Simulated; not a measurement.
# MnH2O2: varying the input, part 2 of 2

Aim: change settings of a sound input for MnH2O2 at random, sound and unsound, see how each run ends, and step back from each failure until it runs.

DFT PBE, scalar-relativistic, plane waves, PAW for the reference; the trials change it, as their inputs show. Earlier steps stand in the parts before.

These settings were drawn at random to show what each does; none of the numbers is a converged property of the crystal.

The input of step 2, to which the differences refer:

```yaml
crystal:
  lattice:
    - [3.6067629179, 0.0, 0.0]
    - [-1.803381459, 3.1235483124, 0.0]
    - [0.0, 0.0, 4.467537]
  atoms:
    - { symbol: Mn, position: [0.33333333, 0.66666667, 0.977243], spin: 4.0 }
    - { symbol: H, position: [0.0, 0.0, 0.017037] }
    - { symbol: H, position: [0.66666667, 0.33333333, 0.425462] }
    - { symbol: O, position: [0.0, 0.0, 0.795794] }
    - { symbol: O, position: [0.66666667, 0.33333333, 0.206939] }
basis:
  ecutwfc: 420
kpoints:
  mp_grid: { grid: [6, 6, 4] }
hamiltonian:
  xc: pbe
scf:
  occupations: { method: gaussian, width: 0.1 }
  lower_state_search: "off"
output:
  forces: true
  stress: true
  eigenvalues: true
  populations: true
magnetization:
  spin_polarized: true
```

### 7 Trial 3, with the spin settings set back

Input file input.yaml:

```yaml
crystal:
  lattice:
    - [3.6067629179, 0.0, 0.0]
    - [-1.803381459, 3.1235483124, 0.0]
    - [0.0, 0.0, 4.467537]
  atoms:
    - { symbol: Mn, position: [0.6803333333, 1.5746666667, 1.757243], spin: 4.5 }
    - { symbol: H, position: [0.347, 0.908, 0.797037] }
    - { symbol: H, position: [1.0136666667, 1.2413333333, 1.205462] }
    - { symbol: O, position: [0.347, 0.908, 1.575794] }
    - { symbol: O, position: [1.0136666667, 1.2413333333, 0.986939] }
basis:
  ecutwfc: 420
kpoints:
  mp_grid: { kspacing: 1.2 }
hamiltonian:
  xc: pbesol
  dispersion: d3bj
scf:
  occupations: { method: fermi_dirac, width: "0.02 Ry" }
  lower_state_search: "off"
  mixing: { algorithm: anderson, ndim: 3, preconditioner: ldos }
  initial_density: { chi_scale: 0, normalization: atom }
  max_iter: 92
output:
  forces: true
  stress: true
  eigenvalues: true
  populations: true
magnetization:
  spin_polarized: true
```

Run with:

```
$ dft run input.yaml --threads 1 --pin off --max-ram 1331MiB --backend cpu --events-out ev --progress --plain --runs-dir out
```

What it wrote:

```text
Warning: RAYON_NUM_THREADS=1 ignored (pool sized by the plan → 1); use --threads N
band count auto-derived: 23 (N_el = 29.0; filled up to band 15; 22 by the electrons, moments and atoms)
Engine: dft, x86_64-unknown-linux-gnu
Pseudopotentials: kind: paw
Pseudopotential: Mn, paw, valence charge 15, recommended cutoff 420 eV (normal), Mn.paw
Pseudopotential: H, paw, valence charge 1, recommended cutoff 420 eV (normal), H.paw
Pseudopotential: O, paw, valence charge 6, recommended cutoff 420 eV (normal), O.paw
Functional definition: PBEsol
  exchange = pbesol_x
  correlation = pbesol_c
Crystal: 5 atoms, lattice volume = 50.331 Å³
Basis set: ecut = 420 eV, 987 PW (Γ), exchange–correlation on 50×50×60 points (8 copies of the dense FFT grid, shifted against one another)
Bands: 23, of which v1, the nominal top of the filled ones, is band 15 counted from 1 (14 counted from 0)
Symmetry: 6 space group operations
Space group: P3m1 (ITA 156), of the structure as read, at distance tolerance 3.7e-5 Å
Magnetic group: BNS 156.49 (UNI 1279), of the structure as read, at distance tolerance 3.7e-5 Å
k-points: 4 of 8
Non-local potential: Mn, projectors of the file, l = 0: 3, l = 1: 2, l = 2: 3, l = 3: 1
Non-local potential: H, projectors of the file, l = 0: 2, l = 1: 1
Non-local potential: O, projectors of the file, l = 0: 2, l = 1: 2, l = 2: 1
PAW form: soft (Blöchl's): semilocal exchange-correlation on the pseudo side does not see the compensation charge
PAW frozen core: Mn, regenerated for the run's functional, and the local potential with it (the file was generated under x = pbe(κ = 0.804, μ = 0.2195149727645171), c = pbe(β = 0.06672455060314922))
PAW frozen core: O, regenerated for the run's functional, and the local potential with it (the file was generated under x = pbe(κ = 0.804, μ = 0.2195149727645171), c = pbe(β = 0.06672455060314922))
PAW one-centre angular grid: Mn, 590 points (default); XC on 64 Gauss nodes
PAW one-centre angular grid: H, 110 points (default); XC on 64 Gauss nodes
PAW one-centre angular grid: O, 110 points (default); XC on 64 Gauss nodes
Initial density: superposition of atomic densities (neutral atoms: chi_scale 0, normalization atom)
Starting moments: Σ|m| = 4.5 μB on 1 of 5 sites
Initial wavefunctions: pseudopotential atomic-orbital guess
Functional: x = pbesol(κ = 0.804, μ = 0.12345679012345678), c = pbesol(β = 0.046)
spin=Collinear: LDOS preconditioning applied to the charge; magnetization (m = ρ↑ − ρ↓) channel mixes plain (no charge-response kernel on spin).
SCF iter   1: F=—  HF=-5023.645357 eV  |F-HF|=—  |Δ(HF+E_count)|=         —  Δρ=7.58e-2 (↑7.58e-2 ↓6.40e-2)  dr2=8.70e0  dr2_m=3.51e-1  M=4.960 μB ∫|m|=4.960 μB  β_m=0.30  ethr=3.10e-3  ⟨swp⟩=4.1  Hψ=691  notcnv=0
SCF iter   2: F=—  HF=-5021.551025 eV  |F-HF|=—  |Δ(HF+E_count)|=    2.09e0  Δρ=3.11e-2 (↑3.11e-2 ↓2.61e-2)  dr2=1.22e0  dr2_m=1.03e-1  M=4.913 μB ∫|m|=4.913 μB  β_m=1.20  ethr=3.10e-3  ⟨swp⟩=2.0  Hψ=400  notcnv=0
Mixer restart at iter 2: flushing history
spin-set hold released at iteration 2 (the charge has settled, or the pull on large starting moments outlasts its swing): the magnetisation degrees of freedom join the quasi-Newton model from the next iteration; the mixer history was flushed
SCF iter   3: F=—  HF=-5021.347268 eV  |F-HF|=—  |Δ(HF+E_count)|=   2.04e-1  Δρ=1.61e-2 (↑1.59e-2 ↓1.61e-2)  dr2=4.01e-1  dr2_m=7.18e-3  M=4.913 μB ∫|m|=4.913 μB  β_m=1.20  ethr=3.10e-3  ⟨swp⟩=2.1  Hψ=262  notcnv=0  κ⁻¹=1.0e0(r=1)
SCF iter   4: F=—  HF=-5021.305411 eV  |F-HF|=—  |Δ(HF+E_count)|=   4.19e-2  Δρ=8.57e-3 (↑8.57e-3 ↓8.30e-3)  dr2=7.14e-2  dr2_m=3.49e-3  M=4.896 μB ∫|m|=4.897 μB  β_m=1.20  ethr=1.38e-3  ⟨swp⟩=1.1  Hψ=185  notcnv=0  κ⁻¹=5.5e-2(r=2)
SCF iter   5: F=—  HF=-5021.300535 eV  |F-HF|=—  |Δ(HF+E_count)|=   4.88e-3  Δρ=3.80e-3 (↑3.78e-3 ↓3.80e-3)  dr2=1.38e-2  dr2_m=9.73e-6  M=4.894 μB ∫|m|=4.895 μB  β_m=1.20  ethr=2.46e-4  ⟨swp⟩=1.1  Hψ=217  notcnv=0  κ⁻¹=2.3e-2(r=2)
SCF iter   6: F=—  HF=-5021.302263 eV  |F-HF|=—  |Δ(HF+E_count)|=   1.73e-3  Δρ=1.86e-3 (↑1.86e-3 ↓1.53e-3)  dr2=3.83e-3  dr2_m=7.24e-5  M=4.896 μB ∫|m|=4.897 μB  β_m=1.20  ethr=4.77e-5  ⟨swp⟩=1.0  Hψ=184  notcnv=0  κ⁻¹=2.0e-2(r=2)
SCF iter   7: F=—  HF=-5021.303243 eV  |F-HF|=—  |Δ(HF+E_count)|=   9.80e-4  Δρ=7.62e-4 (↑4.39e-4 ↓7.62e-4)  dr2=8.31e-4  dr2_m=2.39e-5  M=4.900 μB ∫|m|=4.901 μB  β_m=1.20  ethr=1.32e-5  ⟨swp⟩=1.4  Hψ=198  notcnv=0  κ⁻¹=2.3e-2(r=2)
SCF iter   8: F=—  HF=-5021.303402 eV  |F-HF|=—  |Δ(HF+E_count)|=   1.59e-4  Δρ=3.22e-4 (↑3.22e-4 ↓2.27e-4)  dr2=1.85e-4  dr2_m=3.08e-6  M=4.901 μB ∫|m|=4.902 μB  β_m=1.20  ethr=2.87e-6  ⟨swp⟩=1.8  Hψ=223  notcnv=0  κ⁻¹=5.1e-2(r=2)
SCF iter   9: F=—  HF=-5021.303454 eV  |F-HF|=—  |Δ(HF+E_count)|=   5.20e-5  Δρ=1.42e-4 (↑1.29e-4 ↓1.42e-4)  dr2=2.41e-5  dr2_m=1.17e-6  M=4.902 μB ∫|m|=4.903 μB  β_m=1.20  ethr=6.37e-7  ⟨swp⟩=2.8  Hψ=253  notcnv=0  κ⁻¹=2.2e-2(r=2)
SCF iter  10: F=—  HF=-5021.303458 eV  |F-HF|=—  |Δ(HF+E_count)|=   4.53e-6  Δρ=8.18e-5 (↑7.65e-5 ↓8.18e-5)  dr2=6.74e-6  dr2_m=2.85e-8  M=4.902 μB ∫|m|=4.903 μB  β_m=1.20  ethr=8.32e-8  ⟨swp⟩=2.8  Hψ=255  notcnv=0  κ⁻¹=2.0e-2(r=2)
SCF iter  11: F=—  HF=-5021.303462 eV  |F-HF|=—  |Δ(HF+E_count)|=   3.48e-6  Δρ=4.21e-5 (↑4.21e-5 ↓3.94e-5)  dr2=1.70e-6  dr2_m=3.76e-8  M=4.902 μB ∫|m|=4.903 μB  β_m=1.20  ethr=2.32e-8  ⟨swp⟩=2.8  Hψ=257  notcnv=0  κ⁻¹=3.6e-2(r=2)
SCF iter  12: F=—  HF=-5021.303463 eV  |F-HF|=—  |Δ(HF+E_count)|=   1.48e-6  Δρ=1.71e-5 (↑1.51e-5 ↓1.71e-5)  dr2=3.20e-7  dr2_m=5.49e-9  M=4.902 μB ∫|m|=4.903 μB  β_m=1.20  ethr=5.87e-9  ⟨swp⟩=2.4  Hψ=274  notcnv=0  κ⁻¹=1.8e-2(r=2)
SCF iter  13: F=-5021.303464 eV  HF=-5021.303464 eV  |F-HF|=1.07e-7  |Δ(HF+E_count)|=   4.02e-7  Δρ=9.70e-6 (↑9.70e-6 ↓7.74e-6)  dr2=9.84e-8  dr2_m=3.91e-9  M=4.902 μB ∫|m|=4.903 μB  ethr=3.45e-10  ⟨swp⟩=5.0  Hψ=709  notcnv=0
SCF 1 converged in 13 iterations: F = -5021.303464 eV  dr2 = 9.84e-8
this state was not tested for a lower state beside it, because the mixer in use, unlike msr1, does not test its closes by its own steps (another_mixer; see scf.mixing.algorithm and scf.lower_state_search)
SCF converged after 13 iterations
Magnetization: 4.9020 μB (16.9510 up, 12.0490 down)
Absolute magnetization: 4.9033 μB (∫|ρ↑−ρ↓|, with the PAW one-centre terms)
Spin contamination: 0.0208 ħ² per cell (⟨S²⟩ above its minimum at these occupations)
Per-site moments (μB) at R_I (Å): [(4.008017018442891, 0.8621005646753154), (0.0007952478896532103, 0.40771965650253755), (0.0025756202554839693, 0.4027070799885377), (0.04969208395820943, 0.40771965650253755), (0.03697790936680796, 0.4027070799885377)]
Free energy (F): -5021.303464 eV
Harris-Foulkes:  -5021.303464 eV  (|F-HF|=1.07e-7)
Internal energy: -5021.130437 eV  (E = F + TS)
E sigma→0 (E₀):  -5021.216950 eV
Entropy (-TS):   -0.173027 eV (-34.605 meV/atom)
Fermi energy:    6.103424 eV
--- Per-component energies (eV) ---
  E_band       = -428.825577
  E_kinetic    = 673.307962
  E_local      = -3637.640620  (includes V_loc(G=0)·N_el)
  E_nonlocal   = 356.062034
  E_hartree    = 1454.887569
  E_xc         = -271.016040
  E_vxc        = -348.043936  (∫ρ·V_xc dr)
  E_paw        = -1584.094133  (= ΣΔE_a)
  E_vpaw       = -382.303481  (= ΣTr[D̂ρ^β])
  E_aug_tail   = 0.002404  (compensation charges beyond the density's cutoff)
  E_ewald      = -2012.425763
  E_disp       = -0.454075  (pairwise vdW)
  E_core_change = 0.240226  (= ΣΔE_core)
  E_smearing   = -0.173027  (= −TS)
  E_closure    = -0.000000  (closes the sum)
  Σ components = -5021.303464   (vs F -5021.303464, Δ=0.00e0)
--- Forces (eV/Å), atoms counted from 1 ---
  atom   1  Mn     0.00000000    -0.00000000    -0.06251378
  atom   2  H      0.00000000    -0.00000000     0.40485314
  atom   3  H      0.00000000    -0.00000000     0.06944295
  atom   4  O      0.00000000    -0.00000000     0.18020069
  atom   5  O     -0.00000000     0.00000000    -0.59178408
  max |Σ_I F_I| component: 1.99e-4 eV/Å
--- Stress (GPa, compression-positive) ---
       -6.098656      -0.000000      -0.000000
       -0.000000      -6.098656       0.000000
       -0.000000       0.000000      -3.732438
  P = ⅓ Tr σ = -5.3099 GPa (-53.099 kbar)
--- Band table (eV; the first three rows and the last of 8) ---
  k-point 0 ↑: bands = ["-75.5659", "-44.5045", "-44.4134", "-44.4134", "-14.9354", "-13.4996", "-2.5478", "-0.1443", "0.2129", "0.2129", "2.7444", "2.7444", "3.1417", "3.1417", "3.3149", "5.4866", "5.4866", "6.2340", "10.2060", "14.9168", "16.1077", "16.1077", "17.1713"]
  k-point 1 ↑: bands = ["-75.5659", "-44.5047", "-44.4134", "-44.4134", "-14.7961", "-13.6708", "-1.9078", "-1.2454", "0.2669", "0.2669", "2.6410", "2.6410", "3.1207", "3.1207", "3.3961", "5.5693", "5.5693", "8.5690", "8.9503", "13.8317", "16.1415", "16.1415", "17.0872"]
  k-point 2 ↑: bands = ["-75.5653", "-44.5033", "-44.4243", "-44.4159", "-14.4752", "-13.7330", "-1.7289", "-1.4654", "0.2734", "1.0522", "1.4785", "1.7367", "3.1079", "3.2691", "3.4049", "3.9727", "5.3887", "10.4266", "11.0016", "12.4540", "14.4763", "15.7734", "17.7643"]
  k-point 3 ↓: bands = ["-70.7471", "-39.7704", "-39.6903", "-39.6779", "-14.2424", "-13.5942", "-1.7563", "-1.6141", "1.4350", "1.6968", "2.2545", "2.2550", "7.3488", "7.5341", "7.5898", "8.0255", "8.6970", "11.3607", "12.4020", "13.2646", "13.9673", "17.0301", "17.5540"]
--- Löwdin populations: 5 sites ---
  site symbol       q [e]    m [muB]
     0     Mn     13.7183     4.6324
     1      H      0.7001     0.0017
     2      H      0.6209     0.0047
     3      O      6.8602     0.1402
     4      O      6.8936     0.1047
  spilling = 0.007136 (of n_electrons = 29.000000)
```

Wall time 3.6 s (1 thread of an x86-64 CPU, shared host); peak memory 0.31 GiB.

The run converges in 13 SCF iterations on 4 irreducible k-points: pressure -5.31 GPa, largest force 0.592 eV/Å, gap between the k-points 0.66 eV, cell moment 4.90 μB. It warns that the state wasn't tested for a lower one.

### 8 Trial 4

Input file input.yaml:

```yaml
crystal:
  lattice:
    - [3.6067629179, 0.0, 0.0]
    - [-1.803381459, 3.1235483124, 0.0]
    - [0.0, 0.0, 4.467537]
  atoms:
    - { symbol: Mn, position: [0.3333333333, 0.6666666667, 0.977243] }
    - { symbol: H, position: [0.0, 0.0, 0.017037] }
    - { symbol: H, position: [0.6666666667, 0.3333333333, 0.425462] }
    - { symbol: O, position: [0.0, 0.0, 0.795794] }
    - { symbol: O, position: [0.6666666667, 0.3333333333, 0.206939] }
basis:
  ecutwfc: 380
  precision: f64
kpoints:
  mp_grid: { grid: [3, 3, 1] }
hamiltonian:
  xc: pbe
scf:
  occupations: { method: gaussian, width: 0.1 }
  mixing: { algorithm: broyden, beta: 0.16 }
  max_iter: 87
output:
  forces: true
  stress: true
  eigenvalues: true
```

Run with:

```
$ dft run input.yaml --threads 1 --pin off --max-ram 1331MiB --backend cpu --events-out ev --progress --plain --runs-dir out
```

What it wrote, shortened:

```text
Warning: basis.ecutwfc = 380 eV is below the records' recommended 420 eV, and the density's cutoff is lower with it unless basis.ecutrho_ratio is high enough to keep the records' density cutoff: compare with a run at a higher cutoff
Warning: RAYON_NUM_THREADS=1 ignored (pool sized by the plan → 1); use --threads N
[...]
Pseudopotentials: kind: paw
Pseudopotential: Mn, paw, valence charge 15, recommended cutoff 420 eV (normal), Mn.paw
Pseudopotential: H, paw, valence charge 1, recommended cutoff 420 eV (normal), H.paw
Pseudopotential: O, paw, valence charge 6, recommended cutoff 420 eV (normal), O.paw
Functional definition: PBE
[...]
Crystal: 5 atoms, lattice volume = 50.331 Å³
Basis set: ecut = 380 eV, 843 PW (Γ), exchange–correlation on 48×48×60 points (8 copies of the dense FFT grid, shifted against one another)
Bands: 20, of which v1, the nominal top of the filled ones, is band 15 counted from 1 (14 counted from 0)
Symmetry: 6 space group operations
[...]
SCF converged after 14 iterations
Stability not checked: this state was not tested for a lower state beside it, because the mixer in use, unlike msr1, does not test its closes by its own steps (another_mixer; see scf.mixing.algorithm and scf.lower_state_search)
Free energy (F): -5062.358553 eV
[...]
E sigma→0 (E₀):  -5062.321798 eV
Entropy (-TS):   -0.073511 eV (-14.702 meV/atom)
Fermi energy:    5.348230 eV
[...]
--- Forces (eV/Å), atoms counted from 1 ---
  atom   1  Mn     0.00000000    -0.00000000     0.23451900
  atom   2  H      0.00000000    -0.00000000     0.56662700
  atom   3  H     -0.00000000     0.00000000    -0.08010602
  atom   4  O      0.00000000    -0.00000000     0.66064999
  atom   5  O     -0.00000000     0.00000000    -1.38198518
[...]
--- Stress (GPa, compression-positive) ---
      -19.952773      -0.000000      -0.000000
       -0.000000     -19.952773       0.000000
       -0.000000       0.000000      -6.784515
  P = ⅓ Tr σ = -15.5634 GPa (-155.634 kbar)
--- Band table (eV) ---
  k-point 0: bands = ["-73.6131", "-42.4914", "-42.4914", "-42.1685", "-15.4033", "-14.0936", "-2.7636", "-0.5637", "0.4627", "0.4627", "2.3658", "2.3658", "5.1521", "5.1521", "5.2995", "6.7786", "6.7786", "6.7975", "10.6652", "15.2666"]
[...]
```

It took 2.2 s on 1 thread of an x86-64 CPU, shared host; peak memory 0.29 GiB.

The run converges in 14 SCF iterations on 3 irreducible k-points: energy 531 meV per atom above the reference, pressure -15.56 GPa, largest force 1.382 eV/Å, no gap on the mesh. It warns that the cutoff lies under the recommended one.

### 9 Summary of the trials

What follows sums up all 2 parts.

| trial | keys drawn | first outcome | set back | last run, energy against the reference (per atom) | its CPU time |
| --- | --- | --- | --- | --- | --- |
| 1 | the charge, the k-points, the search for lower states, the functional | refused | the functional | n/a | 12 s |
| 2 | the structure, the wavefunction cutoff, the k-points, the potentials, the grid and accuracy keys | converged | none | n/a | 1.4 s |
| 3 | the structure, the dispersion correction, the k-points, the mixing, the occupations, the outputs asked, the spin settings, the functional | refused | the spin settings | n/a | 3.6 s |
| 4 | the wavefunction cutoff, the k-points, the mixing, the spin settings, the grid and accuracy keys | converged | none | 531 meV | 2.2 s |

Of the 4 drawn inputs in this table 2 converged at once. Energies (at zero smearing) are compared only where functional, U, dispersion, potentials, charge, fields and number of atoms are the reference's. The inputs are trials, many of them unsound on purpose. Their numbers show the effect of the settings and aren't properties of the material.
